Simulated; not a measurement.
# C3H9BS: a spread of methods and bases, part 2 of 2

Gaussian basis; the settings change from run to run.

## 8. PBEsol/def2-SVPD

Options: density fitting with def2-universal-jkfit, D4 dispersion, high accuracy.

Contents of in.yaml:

```yaml
crystal:
  periodic: [false, false, false]
  atoms:
    - {symbol: C, position_ang: [0.326220, 1.501410, -0.084644]}
    - {symbol: C, position_ang: [-0.264770, 0.090588, -0.043802]}
    - {symbol: C, position_ang: [-0.000649, -0.638685, -1.365056]}
    - {symbol: B, position_ang: [0.369965, -0.729344, 1.130665]}
    - {symbol: S, position_ang: [-0.525096, -1.516228, 2.447593]}
    - {symbol: H, position_ang: [1.410688, 1.466547, -0.221958]}
    - {symbol: H, position_ang: [-0.095943, 2.072753, -0.917203]}
    - {symbol: H, position_ang: [0.125838, 2.056130, 0.835377]}
    - {symbol: H, position_ang: [-1.350631, 0.174730, 0.088575]}
    - {symbol: H, position_ang: [1.072773, -0.749072, -1.543499]}
    - {symbol: H, position_ang: [-0.444459, -1.637259, -1.377762]}
    - {symbol: H, position_ang: [-0.420135, -0.075667, -2.204559]}
    - {symbol: H, position_ang: [1.556264, -0.886400, 1.193643]}
    - {symbol: H, position_ang: [-1.772964, -1.158603, 2.091430]}
basis:
  gaussian: {orbitals: def2-SVPD, fitting: {mean_field: def2-universal-jkfit}}
hamiltonian: {xc: {name: PBEsol}, dispersion: d4}
accuracy: high
output: {forces: true}
```

Run with:

```sh
> dft run in.yaml --threads 4 --pin off --events-out ev --progress --plain --max-ram 10444MiB
```

Output (excerpt; [...] marks lines left out):

```text
Functional definition: PBEsol
  name "PBEsol"
  cite "Perdew et al., Phys. Rev. Lett. 100, 136406 (2008) doi:10.1103/PhysRevLett.100.136406"
  cite "Perdew, Burke & Ernzerhof, Phys. Rev. Lett. 77, 3865 (1996) doi:10.1103/PhysRevLett.77.3865"
  parent pbesol
[...]
590 factors; integrals over basis functions are off by at most 3.2e-1 eV
[...]
mean field -14718.55803901 eV, -540.8970313368 hartree, gradient 4.5e-8 eV, S^2 0.000000; 0 other end points of the search recorded, 0 dependent functions left out
[...]
reference -14718.55804438 eV, -540.8970315338 hartree; 24, 24 occupied and 155, 155 virtual orbitals, 590 factors
Total energy: -14718.65769852 eV, -540.9006937560 hartree
Atom 0 at     0.326220     1.501410    -0.084644 Å, force    -0.182104    -0.397526     0.086012 eV/Å
Atom 1 at    -0.264770     0.090588    -0.043802 Å, force     0.403899    -0.018575    -0.060038 eV/Å
[...]
Atom 4 at    -0.525096    -1.516228     2.447593 Å, force     0.441583    -0.257763     0.326186 eV/Å
Atom 5 at     1.410688     1.466547    -0.221958 Å, force     0.565826    -0.015907    -0.078347 eV/Å
Atom 6 at    -0.095943     2.072753    -0.917203 Å, force    -0.214142     0.291523    -0.437496 eV/Å
Atom 7 at     0.125838     2.056130     0.835377 Å, force    -0.097705     0.294871     0.464734 eV/Å
Atom 8 at    -1.350631     0.174730     0.088575 Å, force    -0.567983     0.031982     0.084617 eV/Å
Atom 9 at     1.072773    -0.749072    -1.543499 Å, force     0.561126    -0.052989    -0.098822 eV/Å
Atom 10 at    -0.444459    -1.637259    -1.377762 Å, force    -0.224002    -0.512680    -0.021261 eV/Å
Atom 11 at    -0.420135    -0.075667    -2.204559 Å, force    -0.212482     0.300519    -0.434789 eV/Å
Atom 12 at     1.556264    -0.886400     1.193643 Å, force     0.495202    -0.073141     0.038926 eV/Å
Atom 13 at    -1.772964    -1.158603     2.091430 Å, force    -0.540080     0.164040    -0.164474 eV/Å
Dipole moment:    -0.188622     0.123262    -0.167017 e Å
```

Wall time 4.3 s (4 threads of Arm Neoverse V1, shared host); peak memory 0.26 GiB.

Largest force 0.606 eV/Å, dipole 1.35 D.

## 9. r2SCANh/def2-TZVPD

Set apart from the defaults: D4 dispersion.

Edit in.yaml of step 8 so:

```diff
@@ -18,5 +18,3 @@
 basis:
-  gaussian: {orbitals: def2-SVPD, fitting: {mean_field: def2-universal-jkfit}}
-hamiltonian: {xc: {name: PBEsol}, dispersion: d4}
-accuracy: high
-output: {forces: true}
+  gaussian: {orbitals: def2-TZVPD}
+hamiltonian: {xc: {name: r2SCANh}, dispersion: d4}
```

Launched as before.

Output (excerpt; [...] marks lines left out):

```text
Functional definition: r2SCANh
  name "r2SCANh"
  cite "Bursch, Neugebauer, Ehlert & Grimme, J. Chem. Phys. 156, 134105 (2022) doi:10.1063/5.0086040"
  cite "Furness, Kaplan, Ning, Perdew & Sun, J. Phys. Chem. Lett. 11, 8208 (2020) doi:10.1021/acs.jpclett.0c02405"
  cite "Furness, Kaplan, Ning, Perdew & Sun, J. Phys. Chem. Lett. 11, 9248 (2020) doi:10.1021/acs.jpclett.0c03077"
  parent r2scan
[...]
1439 factors; their error is unknown
[...]
mean field -14768.71709098 eV, -542.7403424975 hartree, gradient 7.7e-6 eV, S^2 0.000000; 0 other end points of the search recorded, 0 dependent functions left out
reference -14768.71711250 eV, -542.7403432883 hartree; 24, 24 occupied and 251, 251 virtual orbitals, 1439 factors
Total energy: -14768.79633790 eV, -542.7432547680 hartree
```

It took 6.5 s on 4 threads of Arm Neoverse V1, shared host; peak memory 0.62 GiB.

## 10. rPW86-PBE/aug-pcseg-2

Set apart from the defaults: multiplicity 3.

Edit in.yaml of step 9 so:

```diff
@@ -18,3 +18,4 @@
 basis:
-  gaussian: {orbitals: def2-TZVPD}
-hamiltonian: {xc: {name: r2SCANh}, dispersion: d4}
+  gaussian: {orbitals: aug-pcseg-2}
+magnetization: {spin_polarized: true, initial_magnetization: 2}
+hamiltonian: {xc: {name: rPW86-PBE}}
```

Same command.

Output:

```text
Functional definition: rPW86-PBE
  name "rPW86-PBE"
  cite "Murray, Lee & Langreth, J. Chem. Theory Comput. 5, 2754 (2009) doi:10.1021/ct900365q"
  cite "Perdew, Burke & Ernzerhof, Phys. Rev. Lett. 77, 3865 (1996) doi:10.1103/PhysRevLett.77.3865"
  parent pbe
  exchange = rpw86_x
  correlation = pbe_c
1687 factors; their error is unknown
mean field evaluation 1: about -14760.6711 eV, gradient 7.1e1 eV
mean field evaluation 2: about -14426.6316 eV, gradient 1.9e2 eV
mean field evaluation 4: about -14780.7645 eV, gradient 3.3e1 eV
mean field evaluation 8: about -14785.5939 eV, gradient 1.3e1 eV
mean field evaluation 16: about -14787.0452 eV, gradient 3.9e-1 eV
mean field evaluation 32: about -14783.4012 eV, gradient 1.3e1 eV
mean field evaluation 64: about -14787.0330 eV, gradient 1.6e-2 eV
mean field -14787.04557315 eV, -543.4139017937 hartree, gradient 1.6e-5 eV, S^2 2.005340; 6 other end points of the search recorded, 0 dependent functions left out
reference -14787.04579786 eV, -543.4139100518 hartree; 25, 23 occupied and 416, 418 virtual orbitals, 1687 factors
Total energy: -14787.04579786 eV, -543.4139100518 hartree
```

Wall time 84 s (4 threads of Arm Neoverse V1, shared host); peak memory 2.7 GiB.

⟨S²⟩ 2.005.

## 11. All runs side by side

| level | charge | multiplicity | geometry | functions | energy (eV) | time |
| --- | --- | --- | --- | --- | --- | --- |
| PBEsol/aug-pcseg-2 | -1 | 2 | relaxed | 441 | -14726.605 | 2.1 min |
| wPBEh/def2-TZVP | 0 | 1 | relaxed | 215 | -14764.154 | 3.9 s |
| SPW92/6-31G | 0 | 1 | shaken | 67 | -14689.233 | 0.95 s |
| SPW92/6-31G | 1 | 2 | relaxed | 67 | -14681.587 | 3.3 s |
| RPBE/ANO-RCC-VTZP | 0 | 1 | relaxed | 280 | -14804.580 | 3.5 min |
| CAM-B3LYP/def2-TZVPP | 0 | 1 | scaled, point charge | 292 | -14766.861 | 5.5 s |
| PBEsol/def2-SVPD | 0 | 1 | relaxed | 179 | -14718.658 | 4.3 s |
| r2SCANh/def2-TZVPD | 0 | 1 | relaxed | 275 | -14768.796 | 6.5 s |
| rPW86-PBE/aug-pcseg-2 | 0 | 3 | relaxed | 441 | -14787.046 | 84 s |

## 12. Outcome

The summary covers parts 1 to 2.

| quantity | value |
| --- | --- |
| runs | 9 |
| quickest | SPW92/6-31G, 0.95 s |
| slowest | RPBE/ANO-RCC-VTZP, 3.5 min |
| spread of total energies, same state and geometry | 85.9 eV |
| dipole, same state and geometry | 1.25 to 1.35 D |

**Reading.** RPBE/ANO-RCC-VTZP took 223 times as long as SPW92/6-31G. The jobs differ in tasks and options as well as level. The totals spread over 86 eV; they can't be compared across methods or bases. Some of these runs are scalar-relativistic and others not, which shifts the totals of all-electron atoms past neon by eV; core potentials, where a basis has them, take the core out of the total altogether. At the PBE0-D4/def2-TZVP geometry and in the same state, runs without warnings or point charges leave forces up to 0.61 eV/Å (PBEsol/def2-SVPD), against 8.7 eV/Å where the atoms were moved. At that geometry and state the dipole changes by 8 % between the lowest and highest value.
